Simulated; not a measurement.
# GaFe: what a guessed cell relaxes into, part 3 of 4

Where does this trial cell of GaFe go when cell and atoms are let free?

DFT PBE, scalar-relativistic, plane waves, PAW. Earlier steps stand in the parts before.

**4. Full relaxation**

The end of the coarse run is made exact in the group found at a tolerance of 0.06 Å and reduced to its primitive cell.

Contents of input.yaml:

```yaml
crystal:
  lattice:
    - [0.0, 2.7658463717, 2.7658463717]
    - [2.7658463717, 0.0, 2.7658463717]
    - [2.7658463717, 2.7658463717, 0.0]
  atoms:
    - { symbol: Ga, position: [0.0, 0.0, 0.0] }
    - { symbol: Fe, position: [0.75, 0.75, 0.75], spin: 2.68 }
basis:
  ecutwfc: 420
kpoints:
  mp_grid: { grid: [18, 18, 18] }
hamiltonian:
  xc: pbe
scf:
  occupations: { method: gaussian, width: 0.1 }
output:
  forces: true
  stress: true
  eigenvalues: true
  populations: true
  write_density: true
  write_potential: true
  elf: true
  volumetric_format: npy
magnetization:
  spin_polarized: true
relax:
  adjacent_minimum: "off"
  f_tol: 0.01
  max_steps: 80
  cell: { stress_tol: 0.05 }
```

Launch:

```console
$ dft run input.yaml --threads 1 --pin off --max-ram 2560MiB --backend cpu --events-out ev --progress --plain --runs-dir out
```

What it wrote:

```text
Warning: RAYON_NUM_THREADS=1 ignored (pool sized by the plan → 1); use --threads N
Engine: dft, aarch64-unknown-linux-gnu
Pseudopotentials: kind: paw
Pseudopotential: Ga, paw, valence charge 13, recommended cutoff 420 eV (normal), Ga.paw
Pseudopotential: Fe, paw, valence charge 16, recommended cutoff 420 eV (normal), Fe.paw
Functional definition: PBE
  parameter kappa = 0.804
  parameter beta = 0.06672455060314922
  exchange = pbe_x(kappa = kappa, mu = beta*pi^2/3)
  correlation = pbe_c(beta = beta)
Crystal: 2 atoms, lattice volume = 42.317 Å³
Basis set: ecut = 420 eV, 869 PW (Γ), exchange–correlation on 54×54×54 points (8 copies of the dense FFT grid, shifted against one another)
Bands: 20, of which v1, the nominal top of the filled ones, is band 15 counted from 1 (14 counted from 0)
Symmetry: 24 space group operations
Space group: F-43m (ITA 216), of the structure as read, at distance tolerance 3.5e-5 Å
Magnetic group: BNS 216.74 (UNI 1576), of the structure as read, at distance tolerance 3.5e-5 Å
k-points: 195 of 5832 (time reversal used)
Non-local potential: Ga, projectors of the file, l = 0: 2, l = 1: 2, l = 2: 3, l = 3: 1
Non-local potential: Fe, projectors of the file, l = 0: 3, l = 1: 2, l = 2: 3, l = 3: 1
PAW form: soft (Blöchl's): semilocal exchange-correlation on the pseudo side does not see the compensation charge
PAW one-centre angular grid: Ga, 590 points (default); XC on 64 Gauss nodes
PAW one-centre angular grid: Fe, 590 points (default); XC on 64 Gauss nodes
Initial density: superposition of atomic densities (chi_scale 0.1, normalization cell)
Starting moments: Σ|m| = 2.68 μB on 1 of 2 sites
Initial wavefunctions: pseudopotential atomic-orbital guess
Functional: x = pbe(κ = 0.804, μ = 0.2195149727645171), c = pbe(β = 0.06672455060314922)
iter 1 solved again at ethr=7.70e-4 eV; its pass at ethr=3.10e-3 eV (dr2=2.23e-1 eV) is discarded
SCF iter   1: F=—  HF=-8260.671359 eV  |F-HF|=—  |Δ(HF+E_count)|=         —  Δρ=2.60e-2 (↑1.90e-2 ↓2.60e-2)  dr2=2.26e-1  dr2_m=1.24e-1  M=2.551 μB ∫|m|=2.939 μB  β_m=0.30  ethr=7.70e-4  ⟨swp⟩=1.0  Hψ=42529  notcnv=0
Mixer restart at iter 1: flushing history
preconditioner: auto → Kerker (q_TF=auto, 2.562 Å⁻¹)  [metal: Δε(μ)=0.005 eV  Ē_g=11.961 eV  σ=0.100 eV  W_gap=0.03  n_scr=14 (ndim 8)  ℏωp=26.2 eV  f_vac=0.000  D(μ)=2.24/eV (n_scr^D=14)]
spin=Collinear: Kerker preconditioning applied to the charge; magnetization (m = ρ↑ − ρ↓) channel mixes plain (no charge-response kernel on spin).
SCF iter   2: F=—  HF=-8260.989757 eV  |F-HF|=—  |Δ(HF+E_count)|=         —  Δρ=2.05e-2 (↑1.86e-2 ↓2.05e-2)  dr2=1.89e-1  dr2_m=9.41e-2  M=2.555 μB ∫|m|=3.004 μB  β_m=0.30  ethr=7.70e-4  ⟨swp⟩=2.0  Hψ=9797  notcnv=0
Mixer restart at iter 2: flushing history
SCF iter   3: F=—  HF=-8260.939484 eV  |F-HF|=—  |Δ(HF+E_count)|=         —  Δρ=1.52e-2 (↑1.39e-2 ↓1.52e-2)  dr2=2.58e-1  dr2_m=2.80e-2  M=2.476 μB ∫|m|=2.939 μB  β_m=0.30  ethr=6.51e-4  ⟨swp⟩=2.0  Hψ=9995  notcnv=0  defer=26
Mixer restart at iter 3: flushing history
SCF iter   4: F=—  HF=-8261.229026 eV  |F-HF|=—  |Δ(HF+E_count)|=   2.90e-1  Δρ=1.34e-2 (↑8.03e-3 ↓1.34e-2)  dr2=1.49e-1  dr2_m=1.52e-2  M=2.433 μB ∫|m|=2.924 μB  β_m=0.64  ethr=6.51e-4  ⟨swp⟩=2.1  Hψ=12222  notcnv=0  defer=253
SCF iter   5: F=—  HF=-8261.537670 eV  |F-HF|=—  |Δ(HF+E_count)|=   3.09e-1  Δρ=9.25e-3 (↑2.86e-3 ↓9.25e-3)  dr2=7.31e-2  dr2_m=5.91e-3  M=2.332 μB ∫|m|=2.868 μB  β_m=0.76  ethr=5.14e-4  ⟨swp⟩=2.0  Hψ=11801  notcnv=0  defer=259
SCF iter   6: F=—  HF=-8261.512205 eV  |F-HF|=—  |Δ(HF+E_count)|=   2.55e-2  Δρ=7.51e-3 (↑7.51e-3 ↓6.93e-3)  dr2=5.80e-2  dr2_m=9.35e-4  M=2.313 μB ∫|m|=2.858 μB  β_m=0.68  ethr=2.52e-4  ⟨swp⟩=2.6  Hψ=17016  notcnv=0  defer=289
SCF iter   7: F=—  HF=-8261.531655 eV  |F-HF|=—  |Δ(HF+E_count)|=   1.94e-2  Δρ=4.54e-3 (↑3.71e-3 ↓4.54e-3)  dr2=2.09e-2  dr2_m=2.30e-4  M=2.330 μB ∫|m|=2.871 μB  β_m=0.84  ethr=2.00e-4  ⟨swp⟩=2.0  Hψ=11088  notcnv=0  defer=292
SCF iter   8: F=—  HF=-8261.536155 eV  |F-HF|=—  |Δ(HF+E_count)|=   4.50e-3  Δρ=1.58e-3 (↑8.38e-4 ↓1.58e-3)  dr2=1.95e-3  dr2_m=9.04e-5  M=2.341 μB ∫|m|=2.881 μB  β_m=0.84  ethr=7.20e-5  ⟨swp⟩=2.0  Hψ=11126  notcnv=0  defer=292
SCF iter   9: F=—  HF=-8261.536420 eV  |F-HF|=—  |Δ(HF+E_count)|=   2.65e-4  Δρ=2.23e-4 (↑2.23e-4 ↓2.20e-4)  dr2=8.15e-5  dr2_m=9.23e-7  M=2.343 μB ∫|m|=2.883 μB  β_m=0.84  ethr=6.72e-6  ⟨swp⟩=2.4  Hψ=12329  notcnv=0  defer=292
SCF iter  10: F=—  HF=-8261.536424 eV  |F-HF|=—  |Δ(HF+E_count)|=   3.94e-6  Δρ=1.55e-4 (↑1.19e-4 ↓1.55e-4)  dr2=2.78e-5  dr2_m=4.16e-7  M=2.344 μB ∫|m|=2.883 μB  β_m=0.73  ethr=2.81e-7  ⟨swp⟩=2.0  Hψ=11020  notcnv=0  defer=292
SCF iter  11: F=—  HF=-8261.536418 eV  |F-HF|=—  |Δ(HF+E_count)|=   6.21e-6  Δρ=3.52e-5 (↑2.24e-5 ↓3.52e-5)  dr2=9.30e-7  dr2_m=1.04e-7  M=2.344 μB ∫|m|=2.884 μB  β_m=0.87  ethr=9.58e-8  ⟨swp⟩=2.1  Hψ=11044  notcnv=0  defer=292
SCF iter  12: F=—  HF=-8261.536419 eV  |F-HF|=—  |Δ(HF+E_count)|=   1.05e-6  Δρ=2.17e-5 (↑1.44e-5 ↓2.17e-5)  dr2=4.55e-7  dr2_m=1.10e-8  M=2.344 μB ∫|m|=2.884 μB  β_m=0.93  ethr=3.21e-9  ⟨swp⟩=2.2  Hψ=10412  notcnv=0  defer=292
SCF iter  13: F=—  HF=-8261.536419 eV  |F-HF|=—  |Δ(HF+E_count)|=   1.55e-7  Δρ=2.32e-6 (↑2.32e-6 ↓1.79e-6)  dr2=6.90e-9  dr2_m=3.63e-10  M=2.344 μB ∫|m|=2.884 μB  β_m=0.97  ethr=1.57e-9  ⟨swp⟩=2.0  Hψ=9831  notcnv=0  defer=292
SCF iter  14: F=-8261.536419 eV  HF=-8261.536419 eV  |F-HF|=2.39e-8  |Δ(HF+E_count)|=   8.67e-9  Δρ=6.36e-6 (↑2.08e-6 ↓6.36e-6)  dr2=2.85e-8  dr2_m=1.92e-9  M=2.344 μB ∫|m|=2.884 μB  ethr=2.38e-11  ⟨swp⟩=8.0  Hψ=45816  notcnv=0
SCF 1 converged in 14 iterations: F = -8261.536419 eV  dr2 = 2.85e-8
relax step   1: F+E_penalty+E_count = -8261.53641907 eV  Δ(F+E_penalty+E_count) = +0.000e0 eV  max|allowed force component| = 1.943e-16 eV/Å  Δτ_max = 0.0000 Å  P = +0.645 GPa  Ω = 42.317 Å³  (14 SCF iters, dr2 threshold 1.00e-7 eV, accepted)
[... 14 lines left out ...]
relax step   2: F+E_penalty+E_count = -8261.53713407 eV  Δ(F+E_penalty+E_count) = -7.150e-4 eV  max|allowed force component| = 1.561e-16 eV/Å  Δτ_max = 0.0000 Å  P = +0.327 GPa  Ω = 42.578 Å³  energy of the carried Pulay correction = -7.497e-5 eV  (7 SCF iters, dr2 threshold 2.00e-7 eV, accepted)
[... 11 lines left out ...]
relax step   3: F+E_penalty+E_count = -8261.53733882 eV  Δ(F+E_penalty+E_count) = -2.048e-4 eV  max|allowed force component| = 1.700e-16 eV/Å  Δτ_max = 0.0000 Å  P = +0.008 GPa  Ω = 42.849 Å³  energy of the carried Pulay correction = -1.526e-4 eV  (7 SCF iters, dr2 threshold 2.00e-7 eV, accepted)
[... 15 lines left out ...]
relax step   4: F+E_penalty+E_count = -8261.53748365 eV  Δ(F+E_penalty+E_count) = -1.448e-4 eV  max|allowed force component| = 1.469e-16 eV/Å  Δτ_max = 0.0000 Å  P = +0.008 GPa  Ω = 42.849 Å³  stress off target by 7.52e-3 GPa  SCF on the basis re-selected at this cell (its energy is not comparable with the rows above)  (11 SCF iters)
basis re-selected at this cell: Δ(F+E_penalty+E_count) = -1.448e-4 eV, ΔP = -0.000 GPa vs the last step (what re-selecting the basis moved, of the pressure what is left beyond the Pulay correction that the steps carried, after the strain that the cell walked since its last selection, with what the two solves' SCF thresholds leave and, on support functions, any second-order correction that the steps lacked; it is no measure of the basis error at this ecutwfc). This SCF's stress stands 7.52e-3 GPa from its target on what of the cell is left free (relax.cell.stress_tol is 5.00e-2 GPa) and its largest allowed force component is 1.47e-16 eV/Å (relax.f_tol is 1.00e-2 eV/Å): within both
SCF converged after 11 iterations
Magnetization: 2.3593 μB (15.6796 up, 13.3204 down)
Absolute magnetization: 2.9007 μB (∫|ρ↑−ρ↓|, with the PAW one-centre terms)
Spin contamination: 0.1677 ħ² per cell (⟨S²⟩ above its minimum at these occupations)
Per-site moments (μB) at R_I (Å): [(-0.0949406863430094, 0.9921859226574163), (2.4831000616714993, 0.9921859226574163)]
Free energy (F): -8261.537484 eV
Harris-Foulkes:  -8261.537484 eV  (|F-HF|=1.27e-11)
Internal energy: -8261.530307 eV  (E = F + TS)
E sigma→0 (E₀):  -8261.533895 eV
Entropy (-TS):   -0.007177 eV (-3.588 meV/atom)
Fermi energy:    7.857177 eV
--- Per-component energies (eV) ---
  E_band       = -435.991614
  E_kinetic    = 463.150337
  E_local      = -5117.645911  (includes V_loc(G=0)·N_el)
  E_nonlocal   = 646.511765
  E_hartree    = 2244.081994
  E_xc         = -184.486186
  E_vxc        = -206.082187  (∫ρ·V_xc dr)
  E_paw        = -3355.119256  (= ΣΔE_a)
  E_vpaw       = -710.090228  (= ΣTr[D̂ρ^β])
  E_aug_tail   = 0.000698  (compensation charges beyond the density's cutoff)
  E_ewald      = -2958.023748
  E_smearing   = -0.007177  (= −TS)
  E_closure    = -0.000000  (closes the sum)
  Σ components = -8261.537484   (vs F -8261.537484, Δ=0.00e0)
--- Forces (eV/Å), atoms counted from 1 ---
  atom   1  Ga    -0.00000000     0.00000000    -0.00000000
  atom   2  Fe     0.00000000    -0.00000000    -0.00000000
  max |Σ_I F_I| component: 9.48e-17 eV/Å
--- Stress (GPa, compression-positive) ---
        0.007518       0.000000       0.000000
        0.000000       0.007518       0.000000
        0.000000       0.000000       0.007518
  P = ⅓ Tr σ = 0.0075 GPa (0.075 kbar)
--- Band table (eV; the first three rows and the last of 390) ---
  k-point 0 ↑: bands = ["-80.4346", "-46.5128", "-46.5128", "-46.5128", "-6.4480", "-6.4480", "-6.4480", "-6.4025", "-6.4025", "-0.3724", "5.2194", "5.2194", "5.2194", "5.3982", "5.3982", "14.1595", "14.1595", "14.1595", "15.5094", "15.8126"]
  k-point 1 ↑: bands = ["-80.4346", "-46.5129", "-46.5128", "-46.5128", "-6.4481", "-6.4477", "-6.4477", "-6.4023", "-6.4023", "-0.3311", "5.2075", "5.2236", "5.2236", "5.3996", "5.3996", "13.4503", "14.0039", "14.0039", "15.5629", "15.9890"]
  k-point 2 ↑: bands = ["-80.4346", "-46.5130", "-46.5128", "-46.5128", "-6.4484", "-6.4468", "-6.4468", "-6.4018", "-6.4018", "-0.2082", "5.1736", "5.2308", "5.2308", "5.4088", "5.4088", "12.2770", "13.6656", "13.6656", "15.5035", "16.3688"]
  k-point 194 ↓: bands = ["-77.6009", "-43.7388", "-43.7385", "-43.7380", "-6.4748", "-6.4663", "-6.4491", "-6.4330", "-6.4150", "2.5953", "5.9776", "6.4831", "7.3408", "7.8473", "7.9404", "8.6877", "8.6886", "9.9466", "16.4840", "17.3541"]
--- Relaxed structure (3 steps of the walk, 3 accepted, 1 SCFs on fresh bases) ---
  F+E_penalty+E_count = -8261.53748365 eV   max|allowed force component| = 1.469e-16 eV/Å   (the final SCF, on the basis selected at the relaxed cell)
  cell:  # Å, volume = 42.8495 Å³
    - [-2.1910099741451028e-33, 2.7774002886420197, 2.7774002886420197]
    - [2.7774002886420197, -4.9488800869498425e-33, 2.7774002886420197]
    - [2.7774002886420197, 2.7774002886420197, -4.2864817226734154e-33]
  atoms:
    - { symbol: Ga, position: [5.6576464109712255e-34, -6.41199926576739e-34, -3.8007778453191306e-34] }
    - { symbol: Fe, position: [0.75, 0.75, 0.75] }
--- Löwdin populations: 2 sites ---
  site symbol       q [e]    m [muB]
     0     Ga     13.5524    -0.3317
     1     Fe     15.3628     2.6899
  spilling = 0.002926 (of n_electrons = 29.000000)
```

Run time: 2.7 min. Hardware: 1 thread of Arm Neoverse V2, shared host; peak memory 0.62 GiB.

Step by step:

```
step  E - E(step 1) (eV/cell)  largest force component (eV/Å)  pressure (GPa)  volume (Å³)
   1                   0.0000                          0.0000            0.65        42.32
   2                  -0.0007                          0.0000            0.33        42.58
   3                  -0.0009                          0.0000            0.01        42.85
   4                  -0.0011                          0.0000            0.01        42.85
```

Step 1 is the start. Step 4 repeats the geometry before it on a plane-wave basis chosen anew for that cell, so its energy need not be comparable with the rows above.

Lengths and angles in the start's conventional setting:

|  | before | after | change |
| --- | --- | --- | --- |
| a (Å) | 5.532 | 5.555 | +0.4 % |
| b (Å) | 5.532 | 5.555 | +0.4 % |
| c (Å) | 5.532 | 5.555 | +0.4 % |
| volume (Å³/atom) | 21.16 | 21.42 | +1.3 % |
| shortest distance (Å) | 2.395 | 2.405 | +0.4 % |
| space group (0.01 Å) | F-43m | F-43m | same |

Forces and stress were held to the start's 24 operations: a distortion of lower symmetry was not tested.

Per atom:

| atom | moment in the atom's sphere (μB) | Löwdin electrons |
| --- | --- | --- |
| Ga1 | -0.09 | 13.55 |
| Fe2 | 2.48 | 15.36 |

The maps below are laid out on this run's own conventional cell (a, b, c = 5.555, 5.555, 5.555 Å).

Density in a lattice plane of the grid's cell (edges 5.55 and 5.55 Å, at 0.000 of the third edge), which holds Ga.

Values in e/Å³, 12 rows by 12 columns:
```
 7.40  1.71  0.34  0.13  0.07  0.05  0.04  0.05  0.07  0.13  0.34  1.69
 0.47  0.34  0.20  0.12  0.08  0.07  0.06  0.07  0.08  0.12  0.21  0.34
 0.14  0.13  0.12  0.12  0.12  0.13  0.14  0.13  0.12  0.10  0.12  0.13
 0.06  0.07  0.08  0.12  0.20  0.34  0.47  0.34  0.20  0.12  0.08  0.07
 0.04  0.05  0.07  0.13  0.34  1.71  7.40  1.69  0.34  0.13  0.07  0.05
 0.03  0.04  0.06  0.14  0.47  7.40 52.00  7.40  0.47  0.14  0.06  0.04
 0.04  0.05  0.07  0.13  0.34  1.69  7.40  1.71  0.34  0.13  0.07  0.05
 0.06  0.07  0.08  0.12  0.21  0.34  0.47  0.34  0.20  0.12  0.08  0.07
 0.14  0.13  0.12  0.10  0.12  0.13  0.14  0.13  0.12  0.12  0.12  0.13
 0.47  0.34  0.20  0.12  0.08  0.07  0.06  0.07  0.08  0.12  0.20  0.34
 7.40  1.69  0.34  0.13  0.07  0.05  0.04  0.05  0.07  0.13  0.34  1.71
52.00  7.40  0.47  0.14  0.06  0.04  0.03  0.04  0.06  0.14  0.47  7.40
```
Columns run along the first of these edges and rows up along the second, over one cell in 12 and 12 even steps from the bottom left corner. Atoms in the plane (fractional): Ga at (0.00, 0.00), Ga at (0.50, 0.50).

ELF in the same plane.

Values, 12 rows by 12 columns:
```
0.09 0.21 0.34 0.40 0.21 0.13 0.11 0.13 0.21 0.40 0.35 0.21
0.30 0.34 0.41 0.26 0.17 0.21 0.23 0.21 0.17 0.26 0.41 0.35
0.43 0.40 0.26 0.16 0.26 0.40 0.43 0.40 0.26 0.15 0.26 0.40
0.23 0.21 0.17 0.26 0.41 0.34 0.30 0.35 0.41 0.26 0.17 0.21
0.11 0.13 0.21 0.40 0.34 0.21 0.09 0.21 0.35 0.40 0.21 0.13
0.09 0.11 0.23 0.43 0.30 0.09 0.55 0.09 0.30 0.43 0.23 0.11
0.11 0.13 0.21 0.40 0.35 0.21 0.09 0.21 0.34 0.40 0.21 0.13
0.23 0.21 0.17 0.26 0.41 0.35 0.30 0.34 0.41 0.26 0.17 0.21
0.43 0.40 0.26 0.15 0.26 0.40 0.43 0.40 0.26 0.16 0.26 0.40
0.30 0.35 0.41 0.26 0.17 0.21 0.23 0.21 0.17 0.26 0.41 0.34
0.09 0.21 0.35 0.40 0.21 0.13 0.11 0.13 0.21 0.40 0.34 0.21
0.55 0.09 0.30 0.43 0.23 0.11 0.09 0.11 0.23 0.43 0.30 0.09
```
Columns run along the first of these edges and rows up along the second, over one cell in 12 and 12 even steps from the bottom left corner. Atoms in the plane (fractional): Ga at (0.00, 0.00), Ga at (0.50, 0.50).

Both are smooth fields of the valence electrons: close to the nuclei they are not physical.

Spin density (up less down) in a lattice plane of the grid's cell (edges 5.55 and 5.55 Å, at 0.000 of the third edge), which holds Ga.

Values in e/Å³, 12 rows by 12 columns:
```
 0.00 -0.02 -0.02 -0.01  0.00  0.00  0.00  0.00  0.00 -0.01 -0.02 -0.02
-0.02 -0.02 -0.01  0.01  0.01  0.00 -0.01  0.00  0.01  0.01 -0.01 -0.02
-0.01 -0.01  0.01  0.02  0.01 -0.01 -0.01 -0.01  0.01  0.02  0.01 -0.01
-0.01  0.00  0.01  0.01 -0.01 -0.02 -0.02 -0.02 -0.01  0.01  0.01  0.00
 0.00  0.00  0.00 -0.01 -0.02 -0.02  0.00 -0.02 -0.02 -0.01  0.00  0.00
 0.00  0.00 -0.01 -0.01 -0.02  0.00  0.10  0.00 -0.02 -0.01 -0.01  0.00
 0.00  0.00  0.00 -0.01 -0.02 -0.02  0.00 -0.02 -0.02 -0.01  0.00  0.00
-0.01  0.00  0.01  0.01 -0.01 -0.02 -0.02 -0.02 -0.01  0.01  0.01  0.00
-0.01 -0.01  0.01  0.02  0.01 -0.01 -0.01 -0.01  0.01  0.02  0.01 -0.01
-0.02 -0.02 -0.01  0.01  0.01  0.00 -0.01  0.00  0.01  0.01 -0.01 -0.02
 0.00 -0.02 -0.02 -0.01  0.00  0.00  0.00  0.00  0.00 -0.01 -0.02 -0.02
 0.10  0.00 -0.02 -0.01 -0.01  0.00  0.00  0.00 -0.01 -0.01 -0.02  0.00
```
Columns run along the first of these edges and rows up along the second, over one cell in 12 and 12 even steps from the bottom left corner. Atoms in the plane (fractional): Ga at (0.00, 0.00), Ga at (0.50, 0.50).

The highest ELF values outside the cores: 0.45 between the atoms, 1.2 Å from Ga.

(Part 3 of 4 ends here.)
